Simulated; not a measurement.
# H2BrO (doublet): PBE0, B3LYP, wB97M-V over a scan of the distance Br1–H2 along a hydrogen transfer, cc-pVDZ, part 2 of 3

Gaussian basis; cc-pVDZ, all electrons in the functionals.

## (13) B3LYP, 1.519 Å

Input file in.yaml:

```yaml
crystal:
  periodic: [false, false, false]
  atoms:
    - {symbol: Br, position_ang: [-1.990715, 0.234988, 0.000000]}
    - {symbol: H, position_ang: [-0.471715, 0.234988, 0.000000]}
    - {symbol: O, position_ang: [1.105285, 0.234988, 0.000000]}
    - {symbol: H, position_ang: [1.357144, -0.704963, 0.000000]}
basis:
  gaussian: {orbitals: cc-pVDZ}
magnetization: {spin_polarized: true, initial_magnetization: 1}
hamiltonian: {xc: {name: B3LYP}}
```

On the command line:

```
$ dft run in.yaml --threads 1 --pin off --events-out ev --progress --plain --max-ram 2393MiB
```

The program printed (excerpt; [...] marks lines left out):

```text
Functional definition: B3LYP
  name "B3LYP"
  cite "Stephens, Devlin, Chabalowski & Frisch, J. Phys. Chem. 98, 11623 (1994) doi:10.1021/j100096a001"
  cite "Becke, Phys. Rev. A 38, 3098 (1988) doi:10.1103/PhysRevA.38.3098"
  cite "Lee, Yang & Parr, Phys. Rev. B 37, 785 (1988) doi:10.1103/PhysRevB.37.785"
  cite "Vosko, Wilk & Nusair, Can. J. Phys. 58, 1200 (1980) doi:10.1139/p80-159"
[...]
531 factors; integrals over basis functions are off by at most 1.5e-3 eV
[...]
mean field -72123.69866993 eV, -2650.4970389212 hartree, gradient 3.6e-6 eV, S^2 0.752830; 12 other end points of the search recorded, 0 dependent functions left out
reference -72123.69882475 eV, -2650.4970446106 hartree; 23, 22 occupied and 28, 29 virtual orbitals, 531 factors
Total energy: -72123.69882475 eV, -2650.4970446106 hartree
```

It took 12 s on 1 thread of Arm Neoverse V1, shared host.

From the report: ⟨S²⟩ of the determinant 0.753 (pure doublet: 0.75).

From 1.421 Å: +0.2 kcal/mol.

## (14) B3LYP, 1.616 Å

Input file in.yaml:

```yaml
crystal:
  periodic: [false, false, false]
  atoms:
    - {symbol: Br, position_ang: [-2.014965, 0.234988, 0.000000]}
    - {symbol: H, position_ang: [-0.398965, 0.234988, 0.000000]}
    - {symbol: O, position_ang: [1.081035, 0.234988, 0.000000]}
    - {symbol: H, position_ang: [1.332894, -0.704963, 0.000000]}
basis:
  gaussian: {orbitals: cc-pVDZ}
magnetization: {spin_polarized: true, initial_magnetization: 1}
hamiltonian: {xc: {name: B3LYP}}
```

Launched as before.

The program printed (excerpt; [...] marks lines left out):

```text
Functional definition: B3LYP
  name "B3LYP"
  cite "Stephens, Devlin, Chabalowski & Frisch, J. Phys. Chem. 98, 11623 (1994) doi:10.1021/j100096a001"
  cite "Becke, Phys. Rev. A 38, 3098 (1988) doi:10.1103/PhysRevA.38.3098"
  cite "Lee, Yang & Parr, Phys. Rev. B 37, 785 (1988) doi:10.1103/PhysRevB.37.785"
  cite "Vosko, Wilk & Nusair, Can. J. Phys. 58, 1200 (1980) doi:10.1139/p80-159"
[...]
531 factors; integrals over basis functions are off by at most 1.6e-3 eV
[...]
mean field -72123.63172743 eV, -2650.4945788296 hartree, gradient 4.9e-6 eV, S^2 0.756208; 12 other end points of the search recorded, 0 dependent functions left out
reference -72123.63188285 eV, -2650.4945845413 hartree; 23, 22 occupied and 28, 29 virtual orbitals, 531 factors
Total energy: -72123.63188285 eV, -2650.4945845413 hartree
```

It took 12 s on 1 thread of Arm Neoverse V1, shared host.

From the report: ⟨S²⟩ of the determinant 0.756 (pure doublet: 0.75).

From 1.421 Å: +1.7 kcal/mol.

## (15) B3LYP, 1.714 Å

Input file in.yaml:

```yaml
crystal:
  periodic: [false, false, false]
  atoms:
    - {symbol: Br, position_ang: [-2.039465, 0.234988, 0.000000]}
    - {symbol: H, position_ang: [-0.325465, 0.234988, 0.000000]}
    - {symbol: O, position_ang: [1.056535, 0.234988, 0.000000]}
    - {symbol: H, position_ang: [1.308394, -0.704963, 0.000000]}
basis:
  gaussian: {orbitals: cc-pVDZ}
magnetization: {spin_polarized: true, initial_magnetization: 1}
hamiltonian: {xc: {name: B3LYP}}
```

The command is unchanged.

The program printed (excerpt; [...] marks lines left out):

```text
Functional definition: B3LYP
  name "B3LYP"
  cite "Stephens, Devlin, Chabalowski & Frisch, J. Phys. Chem. 98, 11623 (1994) doi:10.1021/j100096a001"
  cite "Becke, Phys. Rev. A 38, 3098 (1988) doi:10.1103/PhysRevA.38.3098"
  cite "Lee, Yang & Parr, Phys. Rev. B 37, 785 (1988) doi:10.1103/PhysRevB.37.785"
  cite "Vosko, Wilk & Nusair, Can. J. Phys. 58, 1200 (1980) doi:10.1139/p80-159"
[...]
532 factors; integrals over basis functions are off by at most 1.8e-3 eV
[...]
mean field -72123.62806552 eV, -2650.4944442570 hartree, gradient 2.9e-6 eV, S^2 0.761931; 12 other end points of the search recorded, 0 dependent functions left out
reference -72123.62822156 eV, -2650.4944499911 hartree; 23, 22 occupied and 28, 29 virtual orbitals, 532 factors
Total energy: -72123.62822156 eV, -2650.4944499911 hartree
```

Wall time 14 s (1 thread of Arm Neoverse V1, shared host).

From the report: ⟨S²⟩ of the determinant 0.762 (pure doublet: 0.75).

From 1.421 Å: +1.8 kcal/mol.

## (16) B3LYP, 1.812 Å

Input file in.yaml:

```yaml
crystal:
  periodic: [false, false, false]
  atoms:
    - {symbol: Br, position_ang: [-2.063965, 0.234988, 0.000000]}
    - {symbol: H, position_ang: [-0.251965, 0.234988, 0.000000]}
    - {symbol: O, position_ang: [1.032035, 0.234988, 0.000000]}
    - {symbol: H, position_ang: [1.283894, -0.704963, 0.000000]}
basis:
  gaussian: {orbitals: cc-pVDZ}
magnetization: {spin_polarized: true, initial_magnetization: 1}
hamiltonian: {xc: {name: B3LYP}}
```

The command is unchanged.

The program printed (excerpt; [...] marks lines left out):

```text
Functional definition: B3LYP
  name "B3LYP"
  cite "Stephens, Devlin, Chabalowski & Frisch, J. Phys. Chem. 98, 11623 (1994) doi:10.1021/j100096a001"
  cite "Becke, Phys. Rev. A 38, 3098 (1988) doi:10.1103/PhysRevA.38.3098"
  cite "Lee, Yang & Parr, Phys. Rev. B 37, 785 (1988) doi:10.1103/PhysRevB.37.785"
  cite "Vosko, Wilk & Nusair, Can. J. Phys. 58, 1200 (1980) doi:10.1139/p80-159"
[...]
534 factors; integrals over basis functions are off by at most 1.8e-3 eV
[...]
mean field -72123.76898390 eV, -2650.4996229118 hartree, gradient 7.7e-6 eV, S^2 0.762835; 12 other end points of the search recorded, 0 dependent functions left out
reference -72123.76914058 eV, -2650.4996286699 hartree; 23, 22 occupied and 28, 29 virtual orbitals, 534 factors
Total energy: -72123.76914058 eV, -2650.4996286699 hartree
```

It took 20 s on 1 thread of Arm Neoverse V1, shared host.

From the report: ⟨S²⟩ of the determinant 0.763 (pure doublet: 0.75).

From 1.421 Å: -1.4 kcal/mol.

## (17) B3LYP, 1.910 Å

Input file in.yaml:

```yaml
crystal:
  periodic: [false, false, false]
  atoms:
    - {symbol: Br, position_ang: [-2.088465, 0.234988, 0.000000]}
    - {symbol: H, position_ang: [-0.178465, 0.234988, 0.000000]}
    - {symbol: O, position_ang: [1.007535, 0.234988, 0.000000]}
    - {symbol: H, position_ang: [1.259394, -0.704963, 0.000000]}
basis:
  gaussian: {orbitals: cc-pVDZ}
magnetization: {spin_polarized: true, initial_magnetization: 1}
hamiltonian: {xc: {name: B3LYP}}
```

The command is unchanged.

The program printed (excerpt; [...] marks lines left out):

```text
Functional definition: B3LYP
  name "B3LYP"
  cite "Stephens, Devlin, Chabalowski & Frisch, J. Phys. Chem. 98, 11623 (1994) doi:10.1021/j100096a001"
  cite "Becke, Phys. Rev. A 38, 3098 (1988) doi:10.1103/PhysRevA.38.3098"
  cite "Lee, Yang & Parr, Phys. Rev. B 37, 785 (1988) doi:10.1103/PhysRevB.37.785"
  cite "Vosko, Wilk & Nusair, Can. J. Phys. 58, 1200 (1980) doi:10.1139/p80-159"
[...]
532 factors; integrals over basis functions are off by at most 1.7e-3 eV
[...]
mean field -72124.06502008 eV, -2650.5105020408 hartree, gradient 3.6e-6 eV, S^2 0.751833; 6 other end points of the search recorded, 0 dependent functions left out
reference -72124.06517801 eV, -2650.5105078445 hartree; 23, 22 occupied and 28, 29 virtual orbitals, 532 factors
Total energy: -72124.06517801 eV, -2650.5105078445 hartree
```

Run time: 11 s. Hardware: 1 thread of Arm Neoverse V1, shared host.

From the report: ⟨S²⟩ of the determinant 0.752 (pure doublet: 0.75).

From 1.421 Å: -8.3 kcal/mol.

## (18) B3LYP, 2.008 Å

Input file in.yaml:

```yaml
crystal:
  periodic: [false, false, false]
  atoms:
    - {symbol: Br, position_ang: [-2.112965, 0.234988, 0.000000]}
    - {symbol: H, position_ang: [-0.104965, 0.234988, 0.000000]}
    - {symbol: O, position_ang: [0.983035, 0.234988, 0.000000]}
    - {symbol: H, position_ang: [1.234894, -0.704963, 0.000000]}
basis:
  gaussian: {orbitals: cc-pVDZ}
magnetization: {spin_polarized: true, initial_magnetization: 1}
hamiltonian: {xc: {name: B3LYP}}
```

Launched as before.

The program printed (excerpt; [...] marks lines left out):

```text
Functional definition: B3LYP
  name "B3LYP"
  cite "Stephens, Devlin, Chabalowski & Frisch, J. Phys. Chem. 98, 11623 (1994) doi:10.1021/j100096a001"
  cite "Becke, Phys. Rev. A 38, 3098 (1988) doi:10.1103/PhysRevA.38.3098"
  cite "Lee, Yang & Parr, Phys. Rev. B 37, 785 (1988) doi:10.1103/PhysRevB.37.785"
  cite "Vosko, Wilk & Nusair, Can. J. Phys. 58, 1200 (1980) doi:10.1139/p80-159"
[...]
531 factors; integrals over basis functions are off by at most 1.6e-3 eV
[...]
mean field -72124.42393324 eV, -2650.5236918563 hartree, gradient 2.1e-6 eV, S^2 0.751584; 6 other end points of the search recorded, 0 dependent functions left out
reference -72124.42409344 eV, -2650.5236977434 hartree; 23, 22 occupied and 28, 29 virtual orbitals, 531 factors
Total energy: -72124.42409344 eV, -2650.5236977434 hartree
```

Run time: 10 s. Hardware: 1 thread of Arm Neoverse V1, shared host.

From the report: ⟨S²⟩ of the determinant 0.752 (pure doublet: 0.75).

From 1.421 Å: -16.5 kcal/mol.

## (19) B3LYP, 2.106 Å

Input file in.yaml:

```yaml
crystal:
  periodic: [false, false, false]
  atoms:
    - {symbol: Br, position_ang: [-2.137465, 0.234988, 0.000000]}
    - {symbol: H, position_ang: [-0.031465, 0.234988, 0.000000]}
    - {symbol: O, position_ang: [0.958535, 0.234988, 0.000000]}
    - {symbol: H, position_ang: [1.210394, -0.704963, 0.000000]}
basis:
  gaussian: {orbitals: cc-pVDZ}
magnetization: {spin_polarized: true, initial_magnetization: 1}
hamiltonian: {xc: {name: B3LYP}}
```

The command is unchanged.

The program printed (excerpt; [...] marks lines left out):

```text
Functional definition: B3LYP
  name "B3LYP"
  cite "Stephens, Devlin, Chabalowski & Frisch, J. Phys. Chem. 98, 11623 (1994) doi:10.1021/j100096a001"
  cite "Becke, Phys. Rev. A 38, 3098 (1988) doi:10.1103/PhysRevA.38.3098"
  cite "Lee, Yang & Parr, Phys. Rev. B 37, 785 (1988) doi:10.1103/PhysRevB.37.785"
  cite "Vosko, Wilk & Nusair, Can. J. Phys. 58, 1200 (1980) doi:10.1139/p80-159"
[...]
531 factors; integrals over basis functions are off by at most 1.4e-3 eV
[...]
mean field -72124.64952548 eV, -2650.5319822181 hartree, gradient 5.7e-6 eV, S^2 0.751471; 6 other end points of the search recorded, 0 dependent functions left out
reference -72124.64968719 eV, -2650.5319881610 hartree; 23, 22 occupied and 28, 29 virtual orbitals, 531 factors
Total energy: -72124.64968719 eV, -2650.5319881610 hartree
```

Run time: 9.5 s. Hardware: 1 thread of Arm Neoverse V1, shared host.

From the report: ⟨S²⟩ of the determinant 0.751 (pure doublet: 0.75).

From 1.421 Å: -21.7 kcal/mol.

## (20) wB97M-V, 1.321 Å

Input file in.yaml:

```yaml
crystal:
  periodic: [false, false, false]
  atoms:
    - {symbol: Br, position_ang: [-1.941215, 0.234988, 0.000000]}
    - {symbol: H, position_ang: [-0.620215, 0.234988, 0.000000]}
    - {symbol: O, position_ang: [1.154785, 0.234988, 0.000000]}
    - {symbol: H, position_ang: [1.406644, -0.704963, 0.000000]}
basis:
  gaussian: {orbitals: cc-pVDZ}
magnetization: {spin_polarized: true, initial_magnetization: 1}
hamiltonian: {xc: {name: wB97M-V}}
output: {forces: true, orbitals: {seedname: orbitals}}
```

The command is unchanged.

The program printed:

```text
Functional definition: wB97M-V
  name "wB97M-V"
  cite "Mardirossian & Head-Gordon, J. Chem. Phys. 144, 214110 (2016) doi:10.1063/1.4952647"
  cite "Becke, J. Chem. Phys. 107, 8554 (1997) doi:10.1063/1.475007"
  cite "Vydrov & Van Voorhis, J. Chem. Phys. 133, 244103 (2010) doi:10.1063/1.3521275"
  # Of w^i u^j: cxij and so on, Table III.
  parameter omega = 0.3/bohr
  parameter cx = 0.15
  parameter cx01 = 1.007
  parameter cx10 = 0.259
  parameter css00 = 0.443
  parameter css04 = -1.437
  parameter css10 = -4.535
  parameter css20 = -3.390
  parameter css43 = 4.278
  parameter cos00 = 1.000
  parameter cos10 = 1.358
  parameter cos20 = 2.924
  parameter cos21 = -8.812
  parameter cos60 = -1.390
  parameter cos61 = 9.142
  parameter b = 6.0
  parameter c = 0.01
  gx(w, u) = 1 - cx + cx01*u + cx10*w
  gss(w, u) = css00 + css04*u^4 + css10*w + css20*w^2 + css43*w^4*u^3
  gos(w, u) = cos00 + cos10*w + (cos20 + cos21*u)*w^2 + (cos60 + cos61*u)*w^6
  exchange = spin_sum(e_x_unif_sr(omega)*gx(b97_w, b97_u_x)) + cx*exact_x_sr(omega) + exact_x_lr(omega)
  correlation = spin_sum(e_c_pw_mod_same_spin*gss(b97_w, b97_u_same))
      + integral(e_c_pw_mod_opposite_spin*gos(b97_w_opposite, b97_u_opposite)) + vv10(b, c)
531 factors; integrals over basis functions are off by at most 1.5e-3 eV
115 factors; integrals over basis functions are off by at most 8.1e-6 eV
mean field evaluation 1: about -72107.1678 eV, gradient 4.0e1 eV
mean field evaluation 2: about -72084.4508 eV, gradient 8.3e1 eV
mean field evaluation 4: about -72117.3941 eV, gradient 8.1e0 eV
mean field evaluation 8: about -72117.8818 eV, gradient 6.2e-1 eV
mean field evaluation 16: about -72117.8847 eV, gradient 5.3e-4 eV
mean field -72117.88467878 eV, -2650.2833786872 hartree, gradient 2.2e-6 eV, S^2 0.752326; 1 other end points of the search recorded, 0 dependent functions left out
the calculation of the forces begins
reference -72117.88470392 eV, -2650.2833796113 hartree; 23, 22 occupied and 28, 29 virtual orbitals, 531 factors
Total energy: -72117.88470392 eV, -2650.2833796113 hartree
Atom 0 at    -1.941215     0.234988     0.000000 Å, force    -4.250796    -0.035233     0.000000 eV/Å
Atom 1 at    -0.620215     0.234988     0.000000 Å, force     3.671578     0.084673     0.000000 eV/Å
Atom 2 at     1.154785     0.234988     0.000000 Å, force     0.418234     0.387727    -0.000000 eV/Å
Atom 3 at     1.406644    -0.704963     0.000000 Å, force     0.160983    -0.437166     0.000000 eV/Å
Dipole moment:     0.535632    -0.339269     0.000000 e Å
```

Run time: 15 s. Hardware: 1 thread of Arm Neoverse V1, shared host.

From the report: ⟨S²⟩ of the determinant 0.752 (pure doublet: 0.75).

## (21) wB97M-V, 1.421 Å

Input file in.yaml:

```yaml
crystal:
  periodic: [false, false, false]
  atoms:
    - {symbol: Br, position_ang: [-1.966115, 0.234988, 0.000000]}
    - {symbol: H, position_ang: [-0.545515, 0.234988, 0.000000]}
    - {symbol: O, position_ang: [1.129885, 0.234988, 0.000000]}
    - {symbol: H, position_ang: [1.381744, -0.704963, 0.000000]}
basis:
  gaussian: {orbitals: cc-pVDZ}
magnetization: {spin_polarized: true, initial_magnetization: 1}
hamiltonian: {xc: {name: wB97M-V}}
output: {forces: true, orbitals: {seedname: orbitals}}
```

The command is unchanged.

The program printed:

```text
Functional definition: wB97M-V
  name "wB97M-V"
  cite "Mardirossian & Head-Gordon, J. Chem. Phys. 144, 214110 (2016) doi:10.1063/1.4952647"
  cite "Becke, J. Chem. Phys. 107, 8554 (1997) doi:10.1063/1.475007"
  cite "Vydrov & Van Voorhis, J. Chem. Phys. 133, 244103 (2010) doi:10.1063/1.3521275"
  # Of w^i u^j: cxij and so on, Table III.
  parameter omega = 0.3/bohr
  parameter cx = 0.15
  parameter cx01 = 1.007
  parameter cx10 = 0.259
  parameter css00 = 0.443
  parameter css04 = -1.437
  parameter css10 = -4.535
  parameter css20 = -3.390
  parameter css43 = 4.278
  parameter cos00 = 1.000
  parameter cos10 = 1.358
  parameter cos20 = 2.924
  parameter cos21 = -8.812
  parameter cos60 = -1.390
  parameter cos61 = 9.142
  parameter b = 6.0
  parameter c = 0.01
  gx(w, u) = 1 - cx + cx01*u + cx10*w
  gss(w, u) = css00 + css04*u^4 + css10*w + css20*w^2 + css43*w^4*u^3
  gos(w, u) = cos00 + cos10*w + (cos20 + cos21*u)*w^2 + (cos60 + cos61*u)*w^6
  exchange = spin_sum(e_x_unif_sr(omega)*gx(b97_w, b97_u_x)) + cx*exact_x_sr(omega) + exact_x_lr(omega)
  correlation = spin_sum(e_c_pw_mod_same_spin*gss(b97_w, b97_u_same))
      + integral(e_c_pw_mod_opposite_spin*gos(b97_w_opposite, b97_u_opposite)) + vv10(b, c)
533 factors; integrals over basis functions are off by at most 1.5e-3 eV
115 factors; integrals over basis functions are off by at most 8.0e-6 eV
mean field evaluation 1: about -72108.2246 eV, gradient 4.0e1 eV
mean field evaluation 2: about -72086.5080 eV, gradient 8.1e1 eV
mean field evaluation 4: about -72117.4803 eV, gradient 8.0e0 eV
mean field evaluation 8: about -72118.0668 eV, gradient 6.0e-1 eV
mean field evaluation 16: about -72118.0726 eV, gradient 3.3e-4 eV
mean field evaluation 32: about -72118.0726 eV, gradient 4.4e-6 eV
mean field -72118.07258889 eV, -2650.2902842565 hartree, gradient 4.4e-6 eV, S^2 0.752445; 1 other end points of the search recorded, 0 dependent functions left out
the calculation of the forces begins
reference -72118.07261404 eV, -2650.2902851808 hartree; 23, 22 occupied and 28, 29 virtual orbitals, 533 factors
Total energy: -72118.07261404 eV, -2650.2902851808 hartree
Atom 0 at    -1.966115     0.234988     0.000000 Å, force    -1.014906    -0.039991     0.000000 eV/Å
Atom 1 at    -0.545515     0.234988     0.000000 Å, force     0.394162     0.094354     0.000000 eV/Å
Atom 2 at     1.129885     0.234988     0.000000 Å, force     0.458094     0.416589    -0.000000 eV/Å
Atom 3 at     1.381744    -0.704963     0.000000 Å, force     0.162649    -0.470952     0.000000 eV/Å
Dipole moment:     0.624529    -0.343293     0.000000 e Å
```

Run time: 17 s. Hardware: 1 thread of Arm Neoverse V1, shared host.

From the report: ⟨S²⟩ of the determinant 0.752 (pure doublet: 0.75).

## (22) wB97M-V, 1.519 Å

Input file in.yaml:

```yaml
crystal:
  periodic: [false, false, false]
  atoms:
    - {symbol: Br, position_ang: [-1.990715, 0.234988, 0.000000]}
    - {symbol: H, position_ang: [-0.471715, 0.234988, 0.000000]}
    - {symbol: O, position_ang: [1.105285, 0.234988, 0.000000]}
    - {symbol: H, position_ang: [1.357144, -0.704963, 0.000000]}
basis:
  gaussian: {orbitals: cc-pVDZ}
magnetization: {spin_polarized: true, initial_magnetization: 1}
hamiltonian: {xc: {name: wB97M-V}}
output: {orbitals: {seedname: orbitals}}
```

The command is unchanged.

The program printed (excerpt; [...] marks lines left out):

```text
Functional definition: wB97M-V
  name "wB97M-V"
  cite "Mardirossian & Head-Gordon, J. Chem. Phys. 144, 214110 (2016) doi:10.1063/1.4952647"
  cite "Becke, J. Chem. Phys. 107, 8554 (1997) doi:10.1063/1.475007"
  cite "Vydrov & Van Voorhis, J. Chem. Phys. 133, 244103 (2010) doi:10.1063/1.3521275"
  # Of w^i u^j: cxij and so on, Table III.
[...]
  gx(w, u) = 1 - cx + cx01*u + cx10*w
[...]
531 factors; integrals over basis functions are off by at most 1.5e-3 eV
115 factors; integrals over basis functions are off by at most 8.0e-6 eV
[...]
mean field -72118.01256205 eV, -2650.2880783107 hartree, gradient 7.4e-6 eV, S^2 0.752597; 1 other end points of the search recorded, 0 dependent functions left out
reference -72118.01258722 eV, -2650.2880792357 hartree; 23, 22 occupied and 28, 29 virtual orbitals, 531 factors
Total energy: -72118.01258722 eV, -2650.2880792357 hartree
```

Run time: 23 s. Hardware: 1 thread of Arm Neoverse V1, shared host.

From the report: ⟨S²⟩ of the determinant 0.753 (pure doublet: 0.75).

From 1.421 Å: +1.4 kcal/mol.

## (23) wB97M-V, 1.616 Å

Input file in.yaml:

```yaml
crystal:
  periodic: [false, false, false]
  atoms:
    - {symbol: Br, position_ang: [-2.014965, 0.234988, 0.000000]}
    - {symbol: H, position_ang: [-0.398965, 0.234988, 0.000000]}
    - {symbol: O, position_ang: [1.081035, 0.234988, 0.000000]}
    - {symbol: H, position_ang: [1.332894, -0.704963, 0.000000]}
basis:
  gaussian: {orbitals: cc-pVDZ}
magnetization: {spin_polarized: true, initial_magnetization: 1}
hamiltonian: {xc: {name: wB97M-V}}
output: {orbitals: {seedname: orbitals}}
```

The command is unchanged.

The program printed (excerpt; [...] marks lines left out):

```text
Functional definition: wB97M-V
  name "wB97M-V"
  cite "Mardirossian & Head-Gordon, J. Chem. Phys. 144, 214110 (2016) doi:10.1063/1.4952647"
  cite "Becke, J. Chem. Phys. 107, 8554 (1997) doi:10.1063/1.475007"
  cite "Vydrov & Van Voorhis, J. Chem. Phys. 133, 244103 (2010) doi:10.1063/1.3521275"
  # Of w^i u^j: cxij and so on, Table III.
[...]
  gx(w, u) = 1 - cx + cx01*u + cx10*w
[...]
531 factors; integrals over basis functions are off by at most 1.6e-3 eV
115 factors; integrals over basis functions are off by at most 7.9e-6 eV
[...]
mean field -72117.85133379 eV, -2650.2821532814 hartree, gradient 6.4e-6 eV, S^2 0.757848; 4 other end points of the search recorded, 0 dependent functions left out
reference -72117.85135900 eV, -2650.2821542077 hartree; 23, 22 occupied and 28, 29 virtual orbitals, 531 factors
Total energy: -72117.85135900 eV, -2650.2821542077 hartree
```

It took 29 s on 1 thread of Arm Neoverse V1, shared host.

From the report: ⟨S²⟩ of the determinant 0.758 (pure doublet: 0.75).

From 1.421 Å: +5.1 kcal/mol.

## (24) wB97M-V, 1.714 Å

Input file in.yaml:

```yaml
crystal:
  periodic: [false, false, false]
  atoms:
    - {symbol: Br, position_ang: [-2.039465, 0.234988, 0.000000]}
    - {symbol: H, position_ang: [-0.325465, 0.234988, 0.000000]}
    - {symbol: O, position_ang: [1.056535, 0.234988, 0.000000]}
    - {symbol: H, position_ang: [1.308394, -0.704963, 0.000000]}
basis:
  gaussian: {orbitals: cc-pVDZ}
magnetization: {spin_polarized: true, initial_magnetization: 1}
hamiltonian: {xc: {name: wB97M-V}}
output: {orbitals: {seedname: orbitals}}
```

The command is unchanged.

The program printed (excerpt; [...] marks lines left out):

```text
Functional definition: wB97M-V
  name "wB97M-V"
  cite "Mardirossian & Head-Gordon, J. Chem. Phys. 144, 214110 (2016) doi:10.1063/1.4952647"
  cite "Becke, J. Chem. Phys. 107, 8554 (1997) doi:10.1063/1.475007"
  cite "Vydrov & Van Voorhis, J. Chem. Phys. 133, 244103 (2010) doi:10.1063/1.3521275"
  # Of w^i u^j: cxij and so on, Table III.
[...]
  gx(w, u) = 1 - cx + cx01*u + cx10*w
[...]
532 factors; integrals over basis functions are off by at most 1.8e-3 eV
115 factors; integrals over basis functions are off by at most 7.8e-6 eV
[...]
mean field -72117.81486318 eV, -2650.2808130112 hartree, gradient 4.4e-6 eV, S^2 0.770633; 6 other end points of the search recorded, 0 dependent functions left out
reference -72117.81488848 eV, -2650.2808139410 hartree; 23, 22 occupied and 28, 29 virtual orbitals, 532 factors
Total energy: -72117.81488848 eV, -2650.2808139410 hartree
```

Wall time 31 s (1 thread of Arm Neoverse V1, shared host).

From the report: ⟨S²⟩ of the determinant 0.771 (pure doublet: 0.75).

From 1.421 Å: +5.9 kcal/mol.

(Continued in part 3 of 3.)
